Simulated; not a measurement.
# YTl: which structure is lowest, part 2 of 3

2 trial structures of YTl are relaxed, then compared.

DFT PBE, scalar-relativistic, plane waves, PAW. The steps go on from the part before.

### Step 6. Rattled and relaxed without symmetry (candidate A)


Atoms are moved at random (σ = 0.05 Å a coordinate) and the cell is strained at random by about 1.5 %.

input.yaml reads:

```yaml
crystal:
  lattice:
    - [0.0560579056, -3.8231323202, -3.7752024473]
    - [-3.9276815209, 0.0376177527, -3.7567622944]
    - [4.0054407179, 3.8455710584, -7.6289015384]
  atoms:
    - { symbol: "Y", position: [0.2547718206, 0.2469430809, 0.2452880388] }
    - { symbol: "Y", position: [0.7509531412, 0.7482283889, 0.7459943401] }
    - { symbol: "Y", position: [0.8741529324, 0.8779450837, 0.3782126034] }
    - { symbol: "Y", position: [0.3744333704, 0.3777059282, 0.8747703451] }
    - { symbol: Tl, position: [0.0042374428, -0.0062042736, 0.006063333] }
    - { symbol: Tl, position: [0.4865903876, 0.4860553502, 0.4992826661] }
    - { symbol: Tl, position: [0.6368193422, 0.6368639887, 0.1311291738] }
    - { symbol: Tl, position: [0.1180415628, 0.132462453, 0.6192594998] }
basis:
  ecutwfc: 420
kpoints:
  mp_grid: { grid: [6, 6, 6] }
hamiltonian:
  xc: pbe
scf:
  occupations: { method: gaussian, width: 0.1 }
output:
  forces: true
  stress: true
  eigenvalues: true
relax:
  adjacent_minimum: "off"
  f_tol: 0.015
  max_steps: 120
  cell: { stress_tol: 0.15 }
```

Launch:

```
dft run input.yaml --threads 1 --pin off --max-ram 2560MiB --backend cpu --events-out ev --progress --plain --runs-dir out
```

The program printed:

```text
Warning: RAYON_NUM_THREADS=1 ignored (pool sized by the plan → 1); use --threads N
Engine: dft, aarch64-unknown-linux-gnu
Pseudopotentials: kind: paw
Pseudopotential: Y, paw, valence charge 11, recommended cutoff 420 eV (normal), Y.paw
Pseudopotential: Tl, paw, valence charge 13, recommended cutoff 420 eV (normal), Tl.paw
Functional definition: PBE
  parameter kappa = 0.804
  parameter beta = 0.06672455060314922
  exchange = pbe_x(kappa = kappa, mu = beta*pi^2/3)
  correlation = pbe_c(beta = beta)
Crystal: 8 atoms, lattice volume = 230.468 Å³
Basis set: ecut = 420 eV, 4485 PW (Γ), exchange–correlation on 72×80×128 points (8 copies of the dense FFT grid, shifted against one another)
Bands: 58, of which v1, the nominal top of the filled ones, is band 48 counted from 1 (47 counted from 0)
Symmetry: 1 space group operations
Space group: P1 (ITA 1), of the structure as read, at distance tolerance 6.1e-5 Å
k-points: 112 of 216 (time reversal used)
Non-local potential: Y, projectors of the file, l = 0: 3, l = 1: 2, l = 2: 2, l = 3: 1
Non-local potential: Tl, projectors of the file, l = 0: 2, l = 1: 2, l = 2: 2, l = 3: 1
PAW form: soft (Blöchl's): semilocal exchange-correlation on the pseudo side does not see the compensation charge
PAW one-centre angular grid: Y, 590 points (default); XC on 64 Gauss nodes
PAW one-centre angular grid: Tl, 590 points (default); XC on 64 Gauss nodes
Initial density: superposition of atomic densities (neutral atoms: chi_scale 0, normalization atom), corrected by the library's trained network
Initial wavefunctions: pseudopotential atomic-orbital guess
Functional: x = pbe(κ = 0.804, μ = 0.2195149727645171), c = pbe(β = 0.06672455060314922)
SCF iter   1: F=—  HF=-61170.269273 eV  |F-HF|=—  |Δ(HF+E_count)|=         —  Δρ=1.85e-3  dr2=2.19e-2  ethr=1.77e-3  ⟨swp⟩=6.0  Hψ=22406  notcnv=0
preconditioner: auto → Kerker (q_TF=auto, 2.358 Å⁻¹)  [metal: Δε(μ)=0.002 eV  Ē_g=9.196 eV  σ=0.100 eV  W_gap=0.01  n_scr=50 (ndim 8)  ℏωp=19.6 eV  f_vac=0.000  D(μ)=14.75/eV (n_scr^D=140)]
SCF iter   2: F=—  HF=-61170.270647 eV  |F-HF|=—  |Δ(HF+E_count)|=   1.37e-3  Δρ=1.10e-3  dr2=5.36e-3  ethr=2.28e-5  ⟨swp⟩=2.4  Hψ=10146  notcnv=0
SCF iter   3: F=—  HF=-61170.270054 eV  |F-HF|=—  |Δ(HF+E_count)|=   5.94e-4  Δρ=3.77e-4  dr2=1.39e-3  ethr=5.59e-6  ⟨swp⟩=2.0  Hψ=7556  notcnv=0
SCF iter   4: F=—  HF=-61170.270000 eV  |F-HF|=—  |Δ(HF+E_count)|=   5.34e-5  Δρ=1.23e-4  dr2=5.38e-5  ethr=1.44e-6  ⟨swp⟩=1.9  Hψ=6758  notcnv=0
SCF iter   5: F=—  HF=-61170.270140 eV  |F-HF|=—  |Δ(HF+E_count)|=   1.40e-4  Δρ=3.61e-5  dr2=6.03e-6  ethr=5.60e-8  ⟨swp⟩=2.7  Hψ=11151  notcnv=0
SCF iter   6: F=—  HF=-61170.270140 eV  |F-HF|=—  |Δ(HF+E_count)|=   6.33e-8  Δρ=7.18e-6  dr2=2.03e-7  ethr=6.28e-9  ⟨swp⟩=2.7  Hψ=10185  notcnv=0
SCF iter   7: F=-61170.270140 eV  HF=-61170.270140 eV  |F-HF|=4.60e-8  |Δ(HF+E_count)|=   1.73e-8  Δρ=2.72e-6  dr2=6.16e-8  ethr=1.04e-10  ⟨swp⟩=9.0  Hψ=21679  notcnv=0
SCF 1 converged in 7 iterations: F = -61170.270140 eV  dr2 = 6.16e-8
relax step   1: F+E_penalty+E_count = -61170.27013967 eV  Δ(F+E_penalty+E_count) = +0.000e0 eV  max|allowed force component| = 2.269e-1 eV/Å  Δτ_max = 0.0000 Å  P = +1.307 GPa  Ω = 230.468 Å³  (7 SCF iters, dr2 threshold 1.00e-7 eV, accepted)
Crystal: 8 atoms, lattice volume = 238.032 Å³
Basis set: ecut = 420 eV, 4657 PW (Γ), exchange–correlation on 72×80×128 points (8 copies of the dense FFT grid, shifted against one another)
Initial density: handed on by an earlier stage of this run
Initial wavefunctions: those handed on with the density
iter 1 solved again at ethr=1.47e-4 eV; its pass at ethr=3.10e-3 eV (dr2=1.41e-1 eV) is discarded
SCF iter   1: F=—  HF=-61170.644892 eV  |F-HF|=—  |Δ(HF+E_count)|=         —  Δρ=4.20e-3  dr2=1.40e-1  ethr=1.47e-4  ⟨swp⟩=1.0  Hψ=33684  notcnv=0
preconditioner: auto → Kerker (q_TF=auto, 2.345 Å⁻¹)  [metal: Δε(μ)=0.004 eV  Ē_g=9.170 eV  σ=0.100 eV  W_gap=0.02  n_scr=50 (ndim 8)  ℏωp=19.3 eV  f_vac=0.000  D(μ)=12.44/eV (n_scr^D=118)]
SCF iter   2: F=—  HF=-61170.632211 eV  |F-HF|=—  |Δ(HF+E_count)|=   1.27e-2  Δρ=2.40e-3  dr2=2.84e-2  ethr=1.46e-4  ⟨swp⟩=1.0  Hψ=6503  notcnv=0
SCF iter   3: F=—  HF=-61170.628649 eV  |F-HF|=—  |Δ(HF+E_count)|=   3.56e-3  Δρ=8.94e-4  dr2=7.63e-3  ethr=2.96e-5  ⟨swp⟩=2.0  Hψ=7383  notcnv=0
SCF iter   4: F=—  HF=-61170.628303 eV  |F-HF|=—  |Δ(HF+E_count)|=   3.46e-4  Δρ=2.66e-4  dr2=3.08e-4  ethr=7.95e-6  ⟨swp⟩=1.9  Hψ=6760  notcnv=0
SCF iter   5: F=—  HF=-61170.628459 eV  |F-HF|=—  |Δ(HF+E_count)|=   1.55e-4  Δρ=9.88e-5  dr2=8.66e-5  ethr=3.21e-7  ⟨swp⟩=2.0  Hψ=7502  notcnv=0
SCF iter   6: F=—  HF=-61170.628456 eV  |F-HF|=—  |Δ(HF+E_count)|=   2.85e-6  Δρ=2.30e-5  dr2=2.98e-6  ethr=9.02e-8  ⟨swp⟩=2.0  Hψ=7057  notcnv=0
SCF iter   7: F=-61170.628456 eV  HF=-61170.628456 eV  |F-HF|=3.82e-8  |Δ(HF+E_count)|=   2.16e-8  Δρ=6.52e-6  dr2=1.30e-7  ethr=8.33e-10  ⟨swp⟩=7.1  Hψ=24513  notcnv=0
SCF 2 converged in 7 iterations: F = -61170.628456 eV  dr2 = 1.30e-7
relax step   2: F+E_penalty+E_count = -61170.62845560 eV  Δ(F+E_penalty+E_count) = -3.583e-1 eV  max|allowed force component| = 1.200e-1 eV/Å  Δτ_max = 0.0678 Å  P = -0.395 GPa  Ω = 238.032 Å³  energy of the carried Pulay correction = -1.228e-3 eV  (7 SCF iters, dr2 threshold 8.00e-7 eV, accepted)
Crystal: 8 atoms, lattice volume = 235.709 Å³
Basis set: ecut = 420 eV, 4617 PW (Γ), exchange–correlation on 72×80×128 points (8 copies of the dense FFT grid, shifted against one another)
iter 1 solved again at ethr=3.42e-5 eV; its pass at ethr=3.10e-3 eV (dr2=3.28e-2 eV) is discarded
SCF iter   1: F=—  HF=-61171.225730 eV  |F-HF|=—  |Δ(HF+E_count)|=         —  Δρ=2.84e-3  dr2=3.26e-2  ethr=3.42e-5  ⟨swp⟩=1.7  Hψ=36627  notcnv=0
preconditioner: auto → Kerker (q_TF=auto, 2.349 Å⁻¹)  [metal: Δε(μ)=0.001 eV  Ē_g=9.150 eV  σ=0.100 eV  W_gap=0.01  n_scr=48 (ndim 8)  ℏωp=19.3 eV  f_vac=0.000  D(μ)=11.06/eV (n_scr^D=110)]
SCF iter   2: F=—  HF=-61171.223731 eV  |F-HF|=—  |Δ(HF+E_count)|=   2.00e-3  Δρ=1.76e-3  dr2=1.02e-2  ethr=3.40e-5  ⟨swp⟩=1.0  Hψ=6497  notcnv=0
SCF iter   3: F=—  HF=-61171.223752 eV  |F-HF|=—  |Δ(HF+E_count)|=   2.10e-5  Δρ=5.29e-4  dr2=2.34e-3  ethr=1.07e-5  ⟨swp⟩=2.0  Hψ=7400  notcnv=0
SCF iter   4: F=—  HF=-61171.223745 eV  |F-HF|=—  |Δ(HF+E_count)|=   6.37e-6  Δρ=1.63e-4  dr2=9.09e-5  ethr=2.44e-6  ⟨swp⟩=1.8  Hψ=6667  notcnv=0
SCF iter   5: F=—  HF=-61171.223886 eV  |F-HF|=—  |Δ(HF+E_count)|=   1.41e-4  Δρ=4.43e-5  dr2=8.33e-6  ethr=9.46e-8  ⟨swp⟩=3.0  Hψ=11886  notcnv=0
SCF iter   6: F=-61171.223885 eV  HF=-61171.223885 eV  |F-HF|=9.92e-8  |Δ(HF+E_count)|=   5.73e-7  Δρ=8.74e-6  dr2=3.08e-7  ethr=8.33e-10  ⟨swp⟩=4.9  Hψ=26908  notcnv=0
SCF 3 converged in 6 iterations: F = -61171.223885 eV  dr2 = 3.08e-7
relax step   3: F+E_penalty+E_count = -61171.22388526 eV  Δ(F+E_penalty+E_count) = -5.954e-1 eV  max|allowed force component| = 9.705e-2 eV/Å  Δτ_max = 0.0290 Å  P = -0.746 GPa  Ω = 235.709 Å³  energy of the carried Pulay correction = -8.578e-4 eV  (6 SCF iters, dr2 threshold 8.00e-7 eV, accepted)
[... 11 lines left out ...]
relax step   4: F+E_penalty+E_count = -61171.94417698 eV  Δ(F+E_penalty+E_count) = -7.203e-1 eV  max|allowed force component| = 9.162e-2 eV/Å  Δτ_max = 0.0284 Å  P = -0.374 GPa  Ω = 229.300 Å³  energy of the carried Pulay correction = +1.958e-4 eV  (6 SCF iters, dr2 threshold 8.00e-7 eV, accepted)
[... 11 lines left out ...]
relax step   5: F+E_penalty+E_count = -61172.60585555 eV  Δ(F+E_penalty+E_count) = -6.617e-1 eV  max|allowed force component| = 9.876e-2 eV/Å  Δτ_max = 0.0234 Å  P = +0.153 GPa  Ω = 222.653 Å³  energy of the carried Pulay correction = +1.342e-3 eV  (6 SCF iters, dr2 threshold 8.00e-7 eV, accepted)
[... 11 lines left out ...]
relax step   6: F+E_penalty+E_count = -61173.09765661 eV  Δ(F+E_penalty+E_count) = -4.918e-1 eV  max|allowed force component| = 1.491e-1 eV/Å  Δτ_max = 0.0355 Å  P = +0.403 GPa  Ω = 218.064 Å³  energy of the carried Pulay correction = +2.166e-3 eV  (6 SCF iters, dr2 threshold 8.00e-7 eV, accepted)
[... 11 lines left out ...]
relax step   7: F+E_penalty+E_count = -61173.35219727 eV  Δ(F+E_penalty+E_count) = -2.545e-1 eV  max|allowed force component| = 1.055e-1 eV/Å  Δτ_max = 0.0758 Å  P = +0.081 GPa  Ω = 216.250 Å³  energy of the carried Pulay correction = +2.501e-3 eV  (6 SCF iters, dr2 threshold 8.00e-7 eV, accepted)
[... 11 lines left out ...]
relax step   8: F+E_penalty+E_count = -61173.36388675 eV  Δ(F+E_penalty+E_count) = -1.169e-2 eV  max|allowed force component| = 2.735e-1 eV/Å  Δτ_max = 0.0897 Å  P = +0.501 GPa  Ω = 212.636 Å³  energy of the carried Pulay correction = +3.180e-3 eV  (6 SCF iters, dr2 threshold 8.00e-7 eV, accepted)
Crystal: 8 atoms, lattice volume = 216.175 Å³
Basis set: ecut = 420 eV, 4215 PW (Γ), exchange–correlation on 72×80×128 points (8 copies of the dense FFT grid, shifted against one another)
iter 1 solved again at ethr=1.38e-4 eV; its pass at ethr=3.10e-3 eV (dr2=1.32e-1 eV) is discarded
SCF iter   1: F=—  HF=-61173.349592 eV  |F-HF|=—  |Δ(HF+E_count)|=         —  Δρ=5.29e-3  dr2=1.33e-1  ethr=1.38e-4  ⟨swp⟩=1.0  Hψ=34835  notcnv=0
preconditioner: auto → Kerker (q_TF=auto, 2.383 Å⁻¹)  [metal: Δε(μ)=0.007 eV  Ē_g=13.758 eV  σ=0.100 eV  W_gap=0.04  n_scr=54 (ndim 8)  ℏωp=23.7 eV  f_vac=0.000  D(μ)=5.69/eV (n_scr^D=32)]
SCF iter   2: F=—  HF=-61173.336781 eV  |F-HF|=—  |Δ(HF+E_count)|=   1.28e-2  Δρ=3.04e-3  dr2=3.74e-2  ethr=1.38e-4  ⟨swp⟩=1.0  Hψ=6496  notcnv=0
SCF iter   3: F=—  HF=-61173.330624 eV  |F-HF|=—  |Δ(HF+E_count)|=   6.16e-3  Δρ=6.22e-4  dr2=2.36e-3  ethr=3.89e-5  ⟨swp⟩=2.0  Hψ=7193  notcnv=0
SCF iter   4: F=—  HF=-61173.330245 eV  |F-HF|=—  |Δ(HF+E_count)|=   3.79e-4  Δρ=1.54e-4  dr2=8.98e-5  ethr=2.46e-6  ⟨swp⟩=2.0  Hψ=7519  notcnv=0
SCF iter   5: F=—  HF=-61173.330368 eV  |F-HF|=—  |Δ(HF+E_count)|=   1.24e-4  Δρ=3.07e-5  dr2=2.72e-6  ethr=9.35e-8  ⟨swp⟩=3.0  Hψ=11402  notcnv=0
SCF iter   6: F=-61173.330368 eV  HF=-61173.330368 eV  |F-HF|=1.02e-7  |Δ(HF+E_count)|=   2.00e-8  Δρ=9.35e-6  dr2=3.37e-7  ethr=8.33e-10  ⟨swp⟩=7.2  Hψ=24325  notcnv=0
SCF 9 converged in 6 iterations: F = -61173.330368 eV  dr2 = 3.37e-7
relax step   9: F+E_penalty+E_count = -61173.33036814 eV  Δ(F+E_penalty+E_count) = +3.352e-2 eV  max|allowed force component| = 4.115e-1 eV/Å  Δτ_max = 0.1420 Å  P = -0.483 GPa  Ω = 216.175 Å³  energy of the carried Pulay correction = +2.515e-3 eV  (6 SCF iters, dr2 threshold 8.00e-7 eV, rejected (line search))
Crystal: 8 atoms, lattice volume = 213.293 Å³
Basis set: ecut = 420 eV, 4157 PW (Γ), exchange–correlation on 72×80×128 points (8 copies of the dense FFT grid, shifted against one another)
iter 1 solved again at ethr=8.13e-5 eV; its pass at ethr=3.10e-3 eV (dr2=7.80e-2 eV) is discarded
SCF iter   1: F=—  HF=-61173.432538 eV  |F-HF|=—  |Δ(HF+E_count)|=         —  Δρ=4.54e-3  dr2=7.77e-2  ethr=8.13e-5  ⟨swp⟩=1.2  Hψ=32982  notcnv=0
preconditioner: auto → Kerker (q_TF=auto, 2.388 Å⁻¹)  [metal: Δε(μ)=0.000 eV  Ē_g=13.759 eV  σ=0.100 eV  W_gap=0.00  n_scr=54 (ndim 8)  ℏωp=23.9 eV  f_vac=0.000  D(μ)=5.38/eV (n_scr^D=32)]
SCF iter   2: F=—  HF=-61173.424443 eV  |F-HF|=—  |Δ(HF+E_count)|=   8.10e-3  Δρ=2.64e-3  dr2=2.20e-2  ethr=8.10e-5  ⟨swp⟩=1.0  Hψ=6496  notcnv=0
SCF iter   3: F=—  HF=-61173.420642 eV  |F-HF|=—  |Δ(HF+E_count)|=   3.80e-3  Δρ=4.98e-4  dr2=1.32e-3  ethr=2.29e-5  ⟨swp⟩=2.5  Hψ=8686  notcnv=0
Step cancelled. What follows is not a result of the run: it is the report of the last solve that finished, which converged after 6 SCF iterations.
Free energy (F): -61173.330368 eV
Harris-Foulkes:  -61173.330368 eV  (|F-HF|=1.02e-7)
Internal energy: -61173.301828 eV  (E = F + TS)
E sigma→0 (E₀):  -61173.316098 eV
Entropy (-TS):   -0.028541 eV (-3.568 meV/atom)
Fermi energy:    11.440014 eV
--- Per-component energies (eV) ---
  E_band       = -309.349113
  E_kinetic    = 2566.080574
  E_local      = -5598.737559  (includes V_loc(G=0)·N_el)
  E_nonlocal   = 1463.611697
  E_hartree    = 1971.477474
  E_xc         = -1617.387434
  E_vxc        = -1368.232524  (∫ρ·V_xc dr)
  E_paw        = -51964.519988  (= ΣΔE_a)
  E_vpaw       = -1315.027242  (= ΣTr[D̂ρ^β])
  E_aug_tail   = 0.000389  (compensation charges beyond the density's cutoff)
  E_ewald      = -7993.826981
  E_smearing   = -0.028541  (= −TS)
  E_closure    = -0.000000  (closes the sum)
  Σ components = -61173.330368   (vs F -61173.330368, Δ=0.00e0)
--- Forces (eV/Å), atoms counted from 1 ---
  atom   1  Y     -0.09894509    -0.16788291     0.20573816
  atom   2  Y     -0.04000625    -0.27379483     0.39401234
  atom   3  Y      0.05576761    -0.06420149     0.07418502
  atom   4  Y      0.09377134    -0.03104372     0.03917312
  atom   5  Tl     0.16217526     0.28571372    -0.41154167
  atom   6  Tl     0.17273015     0.16038701    -0.17796702
  atom   7  Tl    -0.12856523     0.12060507    -0.16702139
  atom   8  Tl    -0.21693367    -0.02961179     0.04326951
  max |Σ_I F_I| component: 1.71e-4 eV/Å
--- Stress (GPa, compression-positive) ---
       -1.873333       0.203023      -0.173635
        0.203024      -1.266121       0.339271
       -0.173636       0.339271       1.600585
  P = ⅓ Tr σ = -0.5130 GPa (-5.130 kbar)
--- Band table (eV; the first three rows and the last of 112) ---
  k-point 0: bands = ["-31.3585", "-31.3060", "-31.3057", "-31.2528", "-11.5390", "-11.4967", "-11.4354", "-11.3869", "-11.3726", "-11.3249", "-11.3019", "-11.2782", "-11.2417", "-11.2003", "-11.1527", "-11.0900", "-0.0782", "-0.0374", "0.0012", "0.0162", "0.0547", "0.1022", "0.1124", "0.1441", "0.1818", "0.2445", "0.2582", "0.2677", "0.2722", "0.2856", "0.3141", "0.3576", "0.3844", "0.4390", "0.4880", "0.5295", "2.7301", "3.9936", "5.7423", "6.7046", "8.9436", "9.0174", "9.9829", "10.8685", "11.1915", "11.3949", "11.4385", "11.7357", "12.0236", "12.0776", "12.1114", "12.8104", "13.2380", "13.3578", "13.4790", "13.5220", "13.6053", "13.6332"]
  k-point 1: bands = ["-31.3584", "-31.3089", "-31.3028", "-31.2529", "-11.5381", "-11.4979", "-11.4313", "-11.3894", "-11.3722", "-11.3258", "-11.3015", "-11.2813", "-11.2411", "-11.2005", "-11.1500", "-11.0912", "-0.0762", "-0.0401", "0.0018", "0.0161", "0.0602", "0.1027", "0.1127", "0.1381", "0.1821", "0.2333", "0.2462", "0.2706", "0.2779", "0.3048", "0.3134", "0.3622", "0.3792", "0.4342", "0.4909", "0.5275", "2.7883", "3.8543", "5.8698", "6.6709", "8.9799", "9.1158", "9.8755", "10.9381", "11.0452", "11.2354", "11.4135", "11.9201", "12.0015", "12.0832", "12.1706", "12.7807", "13.2300", "13.3457", "13.3740", "13.5394", "13.5666", "13.6492"]
  k-point 2: bands = ["-31.3582", "-31.3111", "-31.3006", "-31.2530", "-11.5362", "-11.4999", "-11.4211", "-11.3967", "-11.3714", "-11.3276", "-11.2998", "-11.2883", "-11.2400", "-11.2009", "-11.1442", "-11.0937", "-0.0707", "-0.0486", "0.0036", "0.0148", "0.0754", "0.1038", "0.1133", "0.1222", "0.1855", "0.2101", "0.2502", "0.2668", "0.2894", "0.3105", "0.3275", "0.3651", "0.3806", "0.4241", "0.4987", "0.5199", "2.9577", "3.5495", "6.1348", "6.5671", "9.0989", "9.4103", "9.6105", "10.4580", "11.1150", "11.3607", "11.4003", "11.7775", "12.1621", "12.2482", "12.3410", "12.6806", "12.9109", "12.9385", "13.5321", "13.5899", "13.6359", "13.6634"]
  k-point 111: bands = ["-31.3350", "-31.3240", "-31.2827", "-31.2703", "-11.5117", "-11.5055", "-11.4616", "-11.4603", "-11.3888", "-11.3815", "-11.3130", "-11.3052", "-11.2123", "-11.2059", "-11.1582", "-11.1335", "0.0001", "0.0085", "0.0332", "0.0403", "0.0667", "0.0715", "0.1032", "0.1130", "0.2477", "0.2620", "0.2650", "0.2720", "0.3503", "0.3541", "0.3647", "0.3708", "0.3928", "0.3943", "0.4170", "0.4194", "4.9311", "4.9677", "5.6246", "5.6416", "8.7624", "8.7793", "9.6460", "9.6677", "10.5643", "10.5867", "11.0560", "11.0596", "11.3934", "11.3961", "12.4283", "12.4790", "13.1034", "13.1149", "13.9074", "13.9475", "14.3909", "14.4121"]
End of that report.
Error: SIGTERM received: cancelled by the caller after 3 completed SCF iterations
```

Wall time 23 min (1 thread of Arm Neoverse V1, shared host).

It was stopped at the time limit.

### Step 7. Candidate B: CuAu (L1_0) type (P4/mmm, No. 123)

It takes space group P4/mmm (No. 123, tetragonal). Conventional cell: a = 3.455 Å, b = 3.455 Å, c = 4.528 Å, α = 90.00°, β = 90.00°, γ = 90.00°. Y (site symmetry 4/mmm) has 8 Tl at 3.33 Å and 4 Y at 3.45 Å as nearest neighbours. Tl (site symmetry 4/mmm) is surrounded by 8 Y at 3.33 Å and 4 Tl at 3.45 Å.

```cif
data_structure
_symmetry_space_group_name_H-M 'P4/mmm'
_symmetry_Int_Tables_number 123
_cell_length_a 3.4548
_cell_length_b 3.4548
_cell_length_c 4.5283
_cell_angle_alpha 90.000
_cell_angle_beta 90.000
_cell_angle_gamma 90.000
_cell_volume 54.05
loop_
_atom_site_label
_atom_site_type_symbol
_atom_site_symmetry_multiplicity
_atom_site_Wyckoff_symbol
_atom_site_fract_x
_atom_site_fract_y
_atom_site_fract_z
_atom_site_occupancy
Y1 Y 1 d 0.50000 0.50000 0.50000 1
Tl1 Tl 1 a 0.00000 0.00000 0.00000 1
```

### Step 8. Quick check of gap, pressure and forces (candidate B)

input.yaml reads:

```yaml
crystal:
  lattice:
    - [3.4547963416, 0.0, 0.0]
    - [0.0, 3.4547963416, 0.0]
    - [0.0, 0.0, 4.5282509192]
  atoms:
    - { symbol: "Y", position: [0.5, 0.5, 0.5] }
    - { symbol: Tl, position: [0.0, 0.0, 0.0] }
basis:
  ecutwfc: 420
kpoints:
  mp_grid: { grid: [6, 6, 4] }
hamiltonian:
  xc: pbe
scf:
  occupations: { method: gaussian, width: 0.1 }
  lower_state_search: "off"
output:
  forces: true
  stress: true
  eigenvalues: true
```

Launch:

```
dft run input.yaml --threads 1 --pin off --max-ram 2560MiB --backend cpu --events-out ev --progress --plain --runs-dir out
```

The program printed, shortened:

```text
Warning: RAYON_NUM_THREADS=1 ignored (pool sized by the plan → 1); use --threads N
[...]
[... 4 set-up lines as earlier in the session ...]
[...]
Crystal: 2 atoms, lattice volume = 54.047 Å³
[...]
  atom   2  Tl    -0.00000000     0.00000000     0.00000000
[...]
--- Stress (GPa, compression-positive) ---
        0.771933       0.000000       0.000000
        0.000000       0.771933       0.000000
        0.000000       0.000000      -0.412438
  P = ⅓ Tr σ = 0.3771 GPa (3.771 kbar)
--- Band table (eV; the first three rows and the last of 30) ---
  k-point 0: bands = ["-31.3579", "-11.3908", "-11.1485", "-11.1485", "-0.0515", "0.1379", "0.3791", "0.3791", "0.4776", "2.8042", "10.9582", "11.4503", "12.0300", "15.1223", "15.1223", "16.1376"]
[...]
```

Run time: 1.6 s. Hardware: 1 thread of Arm Neoverse V1, shared host; peak memory 0.3 GiB.

From the probe: pressure 0.4 GPa, largest force 0.00 eV/Å, gap on this mesh none (metal). By this gap the next run takes a mesh of 16×16×12.

[end of part 2 of 3]
